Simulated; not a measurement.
# KGaRe3: from a guess to a relaxed structure

Where does this trial cell of KGaRe3 go when cell and atoms are let free?

Program: an electronic-structure code. Level of theory: DFT PBE, scalar-relativistic, plane waves, PAW. These are calculated values, not measurements.

## (1) The starting structure

The structure is cubic, space group Pm-3m (No. 221). Conventional cell: a = 4.565 Å, b = 4.565 Å, c = 4.565 Å, α = 90.00°, β = 90.00°, γ = 90.00°. Around K (site symmetry m-3m) lie 12 Re at 3.23 Å. Ga (site symmetry m-3m) is surrounded by 6 Re at 2.28 Å. Re (site symmetry 4/mmm) has 2 Ga at 2.28 Å as nearest neighbours.

Structure file:

```
CELL_PARAMETERS angstrom
4.56550 0.00000 0.00000
0.00000 4.56550 0.00000
0.00000 0.00000 4.56550
ATOMIC_POSITIONS crystal
K 0.00000 0.00000 0.00000
Ga 0.50000 0.50000 0.50000
Re 0.50000 0.00000 0.50000
Re 0.50000 0.50000 0.00000
Re 0.00000 0.50000 0.50000
```

The cell is invented: species swapped into a database cell of BaLiH3 (Pm-3m, No. 221), with K on the Ba sites, Ga on the Li sites and Re on the H sites. Its size is a rough estimate.

## (2) Probe: one point on a coarse mesh

The input, input.yaml:

```yaml
crystal:
  lattice:
    - [4.56549631, 0.0, 0.0]
    - [0.0, 4.56549631, 0.0]
    - [0.0, 0.0, 4.56549631]
  atoms:
    - { symbol: K, position: [0.0, 0.0, 0.0] }
    - { symbol: Ga, position: [0.5, 0.5, 0.5] }
    - { symbol: Re, position: [0.5, 0.0, 0.5] }
    - { symbol: Re, position: [0.5, 0.5, 0.0] }
    - { symbol: Re, position: [0.0, 0.5, 0.5] }
basis:
  ecutwfc: 420
kpoints:
  mp_grid: { grid: [4, 4, 4] }
hamiltonian:
  xc: pbe
scf:
  occupations: { method: gaussian, width: 0.1 }
  lower_state_search: "off"
output:
  forces: true
  stress: true
  eigenvalues: true
```

Run with:

```sh
dft run input.yaml --threads 1 --pin off --max-ram 2048MiB --backend cpu --events-out ev --progress --plain --runs-dir out
```

Standard output, cut to the lines that bear on the results:

```text
[...]
SCF converged after 8 iterations
Free energy (F): -37913.118595 eV
[...]
E sigma→0 (E₀):  -37913.099876 eV
Entropy (-TS):   -0.037438 eV (-7.488 meV/atom)
Fermi energy:    14.035088 eV
[...]
--- Forces (eV/Å), atoms counted from 1 ---
  atom   1  K     -0.00000000     0.00000000    -0.00000000
  atom   2  Ga     0.00000000    -0.00000000     0.00000000
  atom   3  Re     0.00000000    -0.00000000    -0.00000000
  atom   4  Re     0.00000000    -0.00000000     0.00000000
  atom   5  Re     0.00000000    -0.00000000    -0.00000000
[...]
--- Stress (GPa, compression-positive) ---
       12.638110       0.000000       0.000000
        0.000000      12.638110       0.000000
        0.000000       0.000000      12.638110
  P = ⅓ Tr σ = 12.6381 GPa (126.381 kbar)
--- Band table (eV; the first three rows and the last of 10) ---
[...]
```

Run time: 1.3 s. Hardware: 1 thread of Intel Xeon 6975P-C (Granite Rapids), shared host; peak memory 0.42 GiB.

The probe gives pressure 12.6 GPa, largest force 0.00 eV/Å, gap on this mesh none (metal). A guess like this is first relaxed loosely on the coarse mesh.

## (3) A loose first relaxation

input.yaml, as its differences from that of step 2:

```diff
@@ -24 +24,6 @@
   eigenvalues: true
+relax:
+  adjacent_minimum: "off"
+  f_tol: 0.04
+  max_steps: 70
+  cell: { stress_tol: 0.4 }
```

Run with:

```sh
dft run input.yaml --threads 1 --pin off --max-ram 2048MiB --backend cpu --events-out ev --progress --plain --runs-dir out
```

Standard output:

```text
Warning: RAYON_NUM_THREADS=1 ignored (pool sized by the plan → 1); use --threads N
Engine: dft, x86_64-unknown-linux-gnu
Pseudopotentials: kind: paw
Pseudopotential: K, paw, valence charge 9, recommended cutoff 420 eV (normal), K.paw
Pseudopotential: Ga, paw, valence charge 13, recommended cutoff 420 eV (normal), Ga.paw
Pseudopotential: Re, paw, valence charge 15, recommended cutoff 420 eV (normal), Re.paw
Functional definition: PBE
  parameter kappa = 0.804
  parameter beta = 0.06672455060314922
  exchange = pbe_x(kappa = kappa, mu = beta*pi^2/3)
  correlation = pbe_c(beta = beta)
Crystal: 5 atoms, lattice volume = 95.162 Å³
Basis set: ecut = 420 eV, 1863 PW (Γ), exchange–correlation on 64×64×64 points (8 copies of the dense FFT grid, shifted against one another)
Bands: 41, of which v1, the nominal top of the filled ones, is band 34 counted from 1 (33 counted from 0)
Symmetry: 48 space group operations
Space group: Pm-3m (ITA 221), of the structure as read, at distance tolerance 4.6e-5 Å
k-points: 10 of 64
Non-local potential: K, projectors of the file, l = 0: 3, l = 1: 2, l = 2: 2
Non-local potential: Ga, projectors of the file, l = 0: 2, l = 1: 2, l = 2: 3, l = 3: 1
Non-local potential: Re, projectors of the file, l = 0: 3, l = 1: 2, l = 2: 2, l = 3: 1
PAW form: soft (Blöchl's): semilocal exchange-correlation on the pseudo side does not see the compensation charge
PAW one-centre angular grid: K, 110 points (default); XC on 64 Gauss nodes
PAW one-centre angular grid: Ga, 590 points (default); XC on 64 Gauss nodes
PAW one-centre angular grid: Re, 590 points (default); XC on 64 Gauss nodes
Initial density: superposition of atomic densities (neutral atoms: chi_scale 0, normalization atom), corrected by the library's trained network
Initial wavefunctions: pseudopotential atomic-orbital guess
Functional: x = pbe(κ = 0.804, μ = 0.2195149727645171), c = pbe(β = 0.06672455060314922)
SCF iter   1: F=—  HF=-37913.126503 eV  |F-HF|=—  |Δ(HF+E_count)|=         —  Δρ=7.23e-3  dr2=4.29e-2  ethr=1.77e-3  ⟨swp⟩=6.9  Hψ=1511  notcnv=0
preconditioner: auto → Kerker (q_TF=auto, 2.573 Å⁻¹)  [metal: Δε(μ)=0.043 eV  Ē_g=8.624 eV  σ=0.100 eV  W_gap=0.24  n_scr=26 (ndim 8)  ℏωp=24.4 eV  f_vac=0.000  D(μ)=7.86/eV (n_scr^D=80)]
SCF iter   2: F=—  HF=-37913.121627 eV  |F-HF|=—  |Δ(HF+E_count)|=   4.88e-3  Δρ=4.19e-3  dr2=1.49e-2  ethr=6.40e-5  ⟨swp⟩=1.4  Hψ=495  notcnv=0
SCF iter   3: F=—  HF=-37913.118714 eV  |F-HF|=—  |Δ(HF+E_count)|=   2.91e-3  Δρ=7.47e-4  dr2=7.52e-4  ethr=2.23e-5  ⟨swp⟩=2.4  Hψ=606  notcnv=0
SCF iter   4: F=—  HF=-37913.118517 eV  |F-HF|=—  |Δ(HF+E_count)|=   1.97e-4  Δρ=4.19e-4  dr2=1.15e-4  ethr=1.12e-6  ⟨swp⟩=2.0  Hψ=591  notcnv=0
SCF iter   5: F=—  HF=-37913.118469 eV  |F-HF|=—  |Δ(HF+E_count)|=   4.82e-5  Δρ=1.34e-4  dr2=1.60e-5  ethr=1.72e-7  ⟨swp⟩=2.6  Hψ=593  notcnv=0
SCF iter   6: F=—  HF=-37913.118595 eV  |F-HF|=—  |Δ(HF+E_count)|=   1.26e-4  Δρ=3.59e-5  dr2=1.45e-6  ethr=2.38e-8  ⟨swp⟩=2.2  Hψ=585  notcnv=0
SCF iter   7: F=—  HF=-37913.118595 eV  |F-HF|=—  |Δ(HF+E_count)|=   1.25e-8  Δρ=1.15e-5  dr2=1.52e-7  ethr=2.16e-9  ⟨swp⟩=2.1  Hψ=513  notcnv=0
SCF iter   8: F=-37913.118595 eV  HF=-37913.118595 eV  |F-HF|=3.49e-10  |Δ(HF+E_count)|=   3.60e-8  Δρ=2.27e-6  dr2=5.65e-9  ethr=1.49e-10  ⟨swp⟩=7.3  Hψ=1435  notcnv=0
SCF 1 converged in 8 iterations: F = -37913.118595 eV  dr2 = 5.65e-9
relax step   1: F+E_penalty+E_count = -37913.11859522 eV  Δ(F+E_penalty+E_count) = +0.000e0 eV  max|allowed force component| = 6.164e-29 eV/Å  Δτ_max = 0.0000 Å  P = +12.638 GPa  Ω = 95.162 Å³  (8 SCF iters, dr2 threshold 1.00e-7 eV, accepted)
Crystal: 5 atoms, lattice volume = 106.444 Å³
Basis set: ecut = 420 eV, 2103 PW (Γ), exchange–correlation on 64×64×64 points (8 copies of the dense FFT grid, shifted against one another)
Initial density: handed on by an earlier stage of this run
Initial wavefunctions: those handed on with the density
iter 1 solved again at ethr=9.32e-5 eV; its pass at ethr=3.10e-3 eV (dr2=6.25e-2 eV) is discarded
SCF iter   1: F=—  HF=-37913.441832 eV  |F-HF|=—  |Δ(HF+E_count)|=         —  Δρ=7.88e-3  dr2=6.51e-2  ethr=9.32e-5  ⟨swp⟩=1.8  Hψ=2052  notcnv=0
preconditioner: auto → Kerker (q_TF=auto, 2.526 Å⁻¹)  [metal: Δε(μ)=0.076 eV  Ē_g=8.181 eV  σ=0.100 eV  W_gap=0.37  n_scr=26 (ndim 8)  ℏωp=23.0 eV  f_vac=0.000  D(μ)=8.85/eV (n_scr^D=92)]
SCF iter   2: F=—  HF=-37913.426552 eV  |F-HF|=—  |Δ(HF+E_count)|=   1.53e-2  Δρ=3.70e-3  dr2=1.60e-2  ethr=9.32e-5  ⟨swp⟩=1.0  Hψ=410  notcnv=0
SCF iter   3: F=—  HF=-37913.422680 eV  |F-HF|=—  |Δ(HF+E_count)|=   3.87e-3  Δρ=8.21e-4  dr2=7.73e-4  ethr=2.38e-5  ⟨swp⟩=2.1  Hψ=609  notcnv=0
SCF iter   4: F=—  HF=-37913.422715 eV  |F-HF|=—  |Δ(HF+E_count)|=   3.50e-5  Δρ=3.56e-4  dr2=1.71e-4  ethr=1.15e-6  ⟨swp⟩=2.0  Hψ=713  notcnv=0
SCF iter   5: F=—  HF=-37913.422677 eV  |F-HF|=—  |Δ(HF+E_count)|=   3.74e-5  Δρ=1.87e-4  dr2=7.47e-5  ethr=2.56e-7  ⟨swp⟩=3.0  Hψ=616  notcnv=0
SCF iter   6: F=—  HF=-37913.422660 eV  |F-HF|=—  |Δ(HF+E_count)|=   1.71e-5  Δρ=6.54e-5  dr2=1.46e-5  ethr=1.11e-7  ⟨swp⟩=2.1  Hψ=577  notcnv=0
SCF iter   7: F=—  HF=-37913.422657 eV  |F-HF|=—  |Δ(HF+E_count)|=   3.47e-6  Δρ=2.78e-5  dr2=1.90e-6  ethr=2.18e-8  ⟨swp⟩=2.0  Hψ=577  notcnv=0
SCF iter   8: F=-37913.422656 eV  HF=-37913.422656 eV  |F-HF|=2.71e-8  |Δ(HF+E_count)|=   6.23e-7  Δρ=7.47e-6  dr2=7.51e-8  ethr=7.46e-10  ⟨swp⟩=6.5  Hψ=1716  notcnv=0
SCF 2 converged in 8 iterations: F = -37913.422656 eV  dr2 = 7.51e-8
relax step   2: F+E_penalty+E_count = -37913.42265623 eV  Δ(F+E_penalty+E_count) = -3.041e-1 eV  max|allowed force component| = 3.324e-29 eV/Å  Δτ_max = 0.0000 Å  P = -2.314 GPa  Ω = 106.444 Å³  energy of the carried Pulay correction = -5.600e-3 eV  (8 SCF iters, dr2 threshold 5.00e-7 eV, accepted)
Crystal: 5 atoms, lattice volume = 104.527 Å³
Basis set: ecut = 420 eV, 2007 PW (Γ), exchange–correlation on 64×64×64 points (8 copies of the dense FFT grid, shifted against one another)
iter 1 solved again at ethr=2.60e-6 eV; its pass at ethr=3.10e-3 eV (dr2=1.74e-3 eV) is discarded
SCF iter   1: F=—  HF=-37913.440243 eV  |F-HF|=—  |Δ(HF+E_count)|=         —  Δρ=1.26e-3  dr2=1.68e-3  ethr=2.60e-6  ⟨swp⟩=1.2  Hψ=1826  notcnv=0
preconditioner: auto → Kerker (q_TF=auto, 2.533 Å⁻¹)  [metal: Δε(μ)=0.039 eV  Ē_g=8.273 eV  σ=0.100 eV  W_gap=0.22  n_scr=26 (ndim 8)  ℏωp=23.3 eV  f_vac=0.000  D(μ)=8.02/eV (n_scr^D=80)]
SCF iter   2: F=—  HF=-37913.439853 eV  |F-HF|=—  |Δ(HF+E_count)|=   3.90e-4  Δρ=6.03e-4  dr2=4.20e-4  ethr=2.51e-6  ⟨swp⟩=1.0  Hψ=410  notcnv=0
SCF iter   3: F=—  HF=-37913.439865 eV  |F-HF|=—  |Δ(HF+E_count)|=   1.22e-5  Δρ=1.08e-4  dr2=1.04e-5  ethr=6.27e-7  ⟨swp⟩=2.0  Hψ=533  notcnv=0
SCF iter   4: F=—  HF=-37913.439866 eV  |F-HF|=—  |Δ(HF+E_count)|=   1.06e-6  Δρ=3.15e-5  dr2=1.53e-6  ethr=1.55e-8  ⟨swp⟩=2.1  Hψ=686  notcnv=0
iter 5 did not close the SCF: its close was put off for the readings that it lacked (scf_convergence_deferred on its scf_iter line)
SCF iter   5: F=-37913.439866 eV  HF=-37913.439866 eV  |F-HF|=2.99e-7  |Δ(HF+E_count)|=   1.66e-7  Δρ=1.26e-5  dr2=1.98e-7  ethr=2.29e-9  ⟨swp⟩=2.0  Hψ=628  notcnv=0
SCF iter   6: F=-37913.439866 eV  HF=-37913.439866 eV  |F-HF|=1.96e-7  |Δ(HF+E_count)|=   4.35e-8  Δρ=7.82e-6  dr2=1.15e-7  ethr=2.96e-10  ⟨swp⟩=2.9  Hψ=1477  notcnv=0
SCF 3 converged in 6 iterations: F = -37913.439866 eV  dr2 = 1.15e-7
relax step   3: F+E_penalty+E_count = -37913.43986557 eV  Δ(F+E_penalty+E_count) = -1.721e-2 eV  max|allowed force component| = 1.699e-29 eV/Å  Δτ_max = 0.0000 Å  P = -0.377 GPa  Ω = 104.527 Å³  energy of the carried Pulay correction = -4.693e-3 eV  (6 SCF iters, dr2 threshold 5.00e-7 eV, accepted)
Initial wavefunctions: pseudopotential atomic-orbital guess (no wavefunctions were taken with the density)
iter 1 solved again at ethr=1.25e-7 eV; its pass at ethr=3.10e-3 eV (dr2=8.38e-5 eV) is discarded
SCF iter   1: F=—  HF=-37913.443079 eV  |F-HF|=—  |Δ(HF+E_count)|=         —  Δρ=6.03e-4  dr2=1.48e-5  ethr=1.25e-7  ⟨swp⟩=3.0  Hψ=2466  notcnv=0
preconditioner: auto → Kerker (q_TF=auto, 2.533 Å⁻¹)  [metal: Δε(μ)=0.041 eV  Ē_g=8.270 eV  σ=0.100 eV  W_gap=0.23  n_scr=26 (ndim 8)  ℏωp=23.3 eV  f_vac=0.000  D(μ)=8.11/eV (n_scr^D=80)]
SCF iter   2: F=—  HF=-37913.444412 eV  |F-HF|=—  |Δ(HF+E_count)|=   1.33e-3  Δρ=3.08e-4  dr2=4.30e-6  ethr=2.21e-8  ⟨swp⟩=1.2  Hψ=473  notcnv=0
SCF iter   3: F=—  HF=-37913.444816 eV  |F-HF|=—  |Δ(HF+E_count)|=   4.05e-4  Δρ=1.33e-5  dr2=6.15e-8  ethr=6.42e-9  ⟨swp⟩=2.0  Hψ=687  notcnv=0
SCF iter   4: F=—  HF=-37913.444816 eV  |F-HF|=—  |Δ(HF+E_count)|=   7.43e-8  Δρ=5.62e-6  dr2=2.66e-8  ethr=9.18e-11  ⟨swp⟩=2.1  Hψ=608  notcnv=0
SCF iter   5: F=—  HF=-37913.444816 eV  |F-HF|=—  |Δ(HF+E_count)|=   2.19e-8  Δρ=1.58e-6  dr2=4.37e-9  ethr=3.96e-11  ⟨swp⟩=2.0  Hψ=531  notcnv=0
SCF iter   6: F=-37913.444816 eV  HF=-37913.444816 eV  |F-HF|=3.42e-10  |Δ(HF+E_count)|=  1.02e-10  Δρ=4.74e-7  dr2=5.64e-10  ethr=4.78e-12  ⟨swp⟩=4.0  Hψ=1295  notcnv=0
SCF 4 converged in 6 iterations: F = -37913.444816 eV  dr2 = 5.64e-10
relax step   4: F+E_penalty+E_count = -37913.44481620 eV  Δ(F+E_penalty+E_count) = -4.951e-3 eV  max|allowed force component| = 1.367e-29 eV/Å  Δτ_max = 0.0000 Å  P = -0.368 GPa  Ω = 104.527 Å³  stress off target by 3.68e-1 GPa  SCF on the basis re-selected at this cell (its energy is not comparable with the rows above)  (6 SCF iters)
basis re-selected at this cell: Δ(F+E_penalty+E_count) = -4.951e-3 eV, ΔP = +0.009 GPa vs the last step (what re-selecting the basis moved, of the pressure what is left beyond the Pulay correction that the steps carried, after the strain that the cell walked since its last selection, with what the two solves' SCF thresholds leave and, on support functions, any second-order correction that the steps lacked; it is no measure of the basis error at this ecutwfc). This SCF's stress stands 3.68e-1 GPa from its target on what of the cell is left free (relax.cell.stress_tol is 4.00e-1 GPa) and its largest allowed force component is 1.37e-29 eV/Å (relax.f_tol is 4.00e-2 eV/Å): within both
SCF converged after 6 iterations
Free energy (F): -37913.444816 eV
Harris-Foulkes:  -37913.444816 eV  (|F-HF|=3.42e-10)
Internal energy: -37913.404274 eV  (E = F + TS)
E sigma→0 (E₀):  -37913.424545 eV
Entropy (-TS):   -0.040543 eV (-8.109 meV/atom)
Fermi energy:    12.401758 eV
--- Per-component energies (eV) ---
  E_band       = -722.431306
  E_kinetic    = 1976.904838
  E_local      = -6572.410903  (includes V_loc(G=0)·N_el)
  E_nonlocal   = 593.855831
  E_hartree    = 2630.781562
  E_xc         = -1405.490588
  E_vxc        = -1121.356405  (∫ρ·V_xc dr)
  E_paw        = -28744.164774  (= ΣΔE_a)
  E_vpaw       = -860.986731  (= ΣTr[D̂ρ^β])
  E_aug_tail   = -0.000363  (compensation charges beyond the density's cutoff)
  E_ewald      = -6392.879875
  E_smearing   = -0.040543  (= −TS)
  E_closure    = -0.000000  (closes the sum)
  Σ components = -37913.444816   (vs F -37913.444816, Δ=0.00e0)
--- Forces (eV/Å), atoms counted from 1 ---
  atom   1  K      0.00000000     0.00000000     0.00000000
  atom   2  Ga    -0.00000000    -0.00000000    -0.00000000
  atom   3  Re     0.00000000     0.00000000     0.00000000
  atom   4  Re     0.00000000     0.00000000     0.00000000
  atom   5  Re    -0.00000000     0.00000000     0.00000000
  max |Σ_I F_I| component: 1.69e-29 eV/Å
--- Stress (GPa, compression-positive) ---
       -0.367971      -0.000000       0.000000
        0.000000      -0.367971      -0.000000
        0.000000      -0.000000      -0.367971
  P = ⅓ Tr σ = -0.3680 GPa (-3.680 kbar)
--- Band table (eV; the first three rows and the last of 10) ---
  k-point 0: bands = ["-67.2607", "-67.2531", "-67.2531", "-29.1994", "-29.1994", "-29.1994", "-29.1233", "-29.1233", "-29.1233", "-29.0854", "-29.0854", "-29.0854", "-16.1318", "-2.0329", "-2.0329", "-1.7885", "-1.7885", "-1.7885", "0.2382", "0.2382", "0.2382", "2.9341", "8.8216", "9.9843", "9.9843", "9.9843", "10.0470", "10.0470", "12.4183", "12.4183", "12.4183", "12.5260", "12.5260", "12.5260", "12.9949", "12.9949", "14.0545", "14.1865", "14.1865", "14.1865", "16.6987"]
  k-point 1: bands = ["-67.2597", "-67.2540", "-67.2531", "-29.1908", "-29.1908", "-29.1859", "-29.1259", "-29.1259", "-29.1236", "-29.1045", "-29.0916", "-29.0916", "-16.1298", "-2.0324", "-1.9608", "-1.7880", "-1.7738", "-1.7738", "0.1680", "0.2331", "0.2331", "3.3841", "9.0569", "9.7861", "10.0712", "10.0712", "10.1067", "10.4932", "10.7657", "11.6515", "11.6515", "12.2024", "12.6222", "12.6222", "12.8674", "13.0074", "13.5646", "14.1875", "15.0479", "15.0479", "16.5712"]
  k-point 2: bands = ["-67.2581", "-67.2555", "-67.2531", "-29.1797", "-29.1797", "-29.1568", "-29.1392", "-29.1311", "-29.1311", "-29.1241", "-29.0976", "-29.0976", "-16.1278", "-2.0320", "-1.8907", "-1.7875", "-1.7590", "-1.7590", "0.1030", "0.2280", "0.2280", "4.0293", "8.0583", "10.0978", "10.2252", "10.2252", "10.2559", "10.6495", "11.0762", "11.0762", "11.2685", "11.9627", "12.0125", "12.6038", "12.7098", "12.7098", "13.1029", "14.1885", "15.6492", "15.6492", "16.4491"]
  k-point 9: bands = ["-67.2555", "-67.2555", "-67.2555", "-29.2600", "-29.1765", "-29.1765", "-29.1765", "-29.1043", "-29.1043", "-29.0866", "-29.0866", "-29.0866", "-16.1258", "-1.7938", "-1.7938", "-1.7298", "-1.7298", "-1.7298", "0.1903", "0.1903", "0.1903", "6.7941", "7.2435", "7.2435", "7.2435", "10.3895", "11.3886", "11.3886", "11.3886", "11.4311", "11.4311", "11.4311", "12.8834", "12.8834", "13.9430", "13.9430", "13.9430", "14.0114", "14.0114", "14.0114", "15.1792"]
--- Relaxed structure (3 steps of the walk, 3 accepted, 1 SCFs on fresh bases) ---
  F+E_penalty+E_count = -37913.44481620 eV   max|allowed force component| = 1.367e-29 eV/Å   (the final SCF, on the basis selected at the relaxed cell)
  cell:  # Å, volume = 104.5267 Å³
    - [4.710595334463625, 1.6049416203226963e-33, -2.5679065925163143e-34]
    - [1.6049416203226963e-33, 4.710595334463625, 2.5679065925163143e-34]
    - [5.135813185032629e-34, 1.2839532962581572e-34, 4.710595334463625]
  atoms:
    - { symbol: K, position: [-9.491503399917612e-36, -1.2743222157214805e-36, -1.9773965416466914e-36] }
    - { symbol: Ga, position: [0.5, 0.5, 0.5] }
    - { symbol: Re, position: [0.5, 4.394214531930991e-38, 0.5] }
    - { symbol: Re, position: [0.5, 0.5, 4.3942145369834126e-37] }
    - { symbol: Re, position: [4.569983118445941e-36, 0.5, 0.5] }
```

Wall time 6.2 s (1 thread of Intel Xeon 6975P-C (Granite Rapids), shared host); peak memory 0.45 GiB.

Step by step:

```
step  E - E(step 1) (eV/cell)  largest force component (eV/Å)  pressure (GPa)  volume (Å³)
   1                   0.0000                          0.0000           12.64        95.16
   2                  -0.3041                          0.0000           -2.31       106.44
   3                  -0.3213                          0.0000           -0.38       104.53
   4                  -0.3262                          0.0000           -0.37       104.53
```

Step 1 is the start. Step 4 repeats the geometry before it on a plane-wave basis chosen anew for that cell, so its energy need not be comparable with the rows above.

|  | before | after | change |
| --- | --- | --- | --- |
| a (Å) | 4.565 | 4.711 | +3.2 % |
| b (Å) | 4.565 | 4.711 | +3.2 % |
| c (Å) | 4.565 | 4.711 | +3.2 % |
| volume (Å³/atom) | 19.03 | 20.91 | +9.8 % |
| shortest distance (Å) | 2.283 | 2.355 | +3.2 % |
| space group (0.01 Å) | Pm-3m | Pm-3m | same |

Forces and stress were held to the start's 48 operations: a distortion of lower symmetry was not tested.

## (4) Spin check on a coarse mesh

The input, input.yaml:

```yaml
crystal:
  lattice:
    - [4.7105953345, 0.0, 0.0]
    - [0.0, 4.7105953345, 0.0]
    - [0.0, 0.0, 4.7105953345]
  atoms:
    - { symbol: K, position: [0.0, 0.0, 0.0] }
    - { symbol: Ga, position: [0.5, 0.5, 0.5] }
    - { symbol: Re, position: [0.5, 0.0, 0.5], spin: 1.0 }
    - { symbol: Re, position: [0.5, 0.5, 0.0], spin: 1.0 }
    - { symbol: Re, position: [0.0, 0.5, 0.5], spin: 1.0 }
basis:
  ecutwfc: 420
kpoints:
  mp_grid: { grid: [4, 4, 4] }
hamiltonian:
  xc: pbe
scf:
  occupations: { method: gaussian, width: 0.1 }
  lower_state_search: "off"
output:
  forces: true
  stress: true
  eigenvalues: true
  populations: true
magnetization:
  spin_polarized: true
```

Run with:

```sh
dft run input.yaml --threads 1 --pin off --max-ram 2048MiB --backend cpu --events-out ev --progress --plain --runs-dir out
```

Standard output, cut to the lines that bear on the results:

```text
[...]
SCF converged after 19 iterations
Magnetization: -0.0001 μB (33.5000 up, 33.5000 down)
Absolute magnetization: 0.0001 μB (∫|ρ↑−ρ↓|, with the PAW one-centre terms)
Spin contamination: 0.0000 ħ² per cell (⟨S²⟩ above its minimum at these occupations)
Per-site moments (μB) at R_I (Å): [(-1.0366026830683656e-6, 1.3739937355858987), (-1.572527414277582e-7, 0.9715602877406249), (-1.1087601096202903e-5, 0.9715602877406249), (-1.1087601096106337e-5, 0.9715602877406249), (-1.1087601096203505e-5, 0.9715602877406249)]
Free energy (F): -37913.444816 eV
[...]
E sigma→0 (E₀):  -37913.424545 eV
Entropy (-TS):   -0.040542 eV (-8.108 meV/atom)
Fermi energy:    12.401765 eV
[...]
--- Forces (eV/Å), atoms counted from 1 ---
  atom   1  K     -0.00000000     0.00000000     0.00000000
  atom   2  Ga     0.00000000     0.00000000    -0.00000000
  atom   3  Re     0.00000000    -0.00000000    -0.00000000
  atom   4  Re     0.00000000     0.00000000     0.00000000
  atom   5  Re     0.00000000     0.00000000    -0.00000000
[...]
--- Stress (GPa, compression-positive) ---
       -0.367965       0.000000       0.000000
        0.000000      -0.367965       0.000000
        0.000000       0.000000      -0.367965
  P = ⅓ Tr σ = -0.3680 GPa (-3.680 kbar)
--- Band table (eV; the first three rows and the last of 20) ---
[...]
--- Löwdin populations: 5 sites ---
  site symbol       q [e]    m [muB]
     0      K      8.4916    -0.0000
     1     Ga     13.8501     0.0000
     2     Re     14.7354    -0.0000
     3     Re     14.7354    -0.0000
     4     Re     14.7354    -0.0000
  spilling = 0.006749 (of n_electrons = 67.000000)
```

Wall time 5 s (1 thread of Intel Xeon 6975P-C (Granite Rapids), shared host); peak memory 0.45 GiB.

Per atom:

| atom | Löwdin electrons |
| --- | --- |
| K1 | 8.49 |
| Ga2 | 13.85 |
| Re3 | 14.74 |
| Re4 | 14.74 |
| Re5 | 14.74 |

The Löwdin counts miss 0.45 of the 67 electrons, which the atomic orbitals do not span, so they are no charges.

The same cell is solved with trial moments on Re. The largest site moment that stays is 0.00 μB and the cell's total 0.00 μB. The workflow keeps spin only above 0.25 μB on a site, so the next run goes without spin.

(Continued in part 2 of 2.)
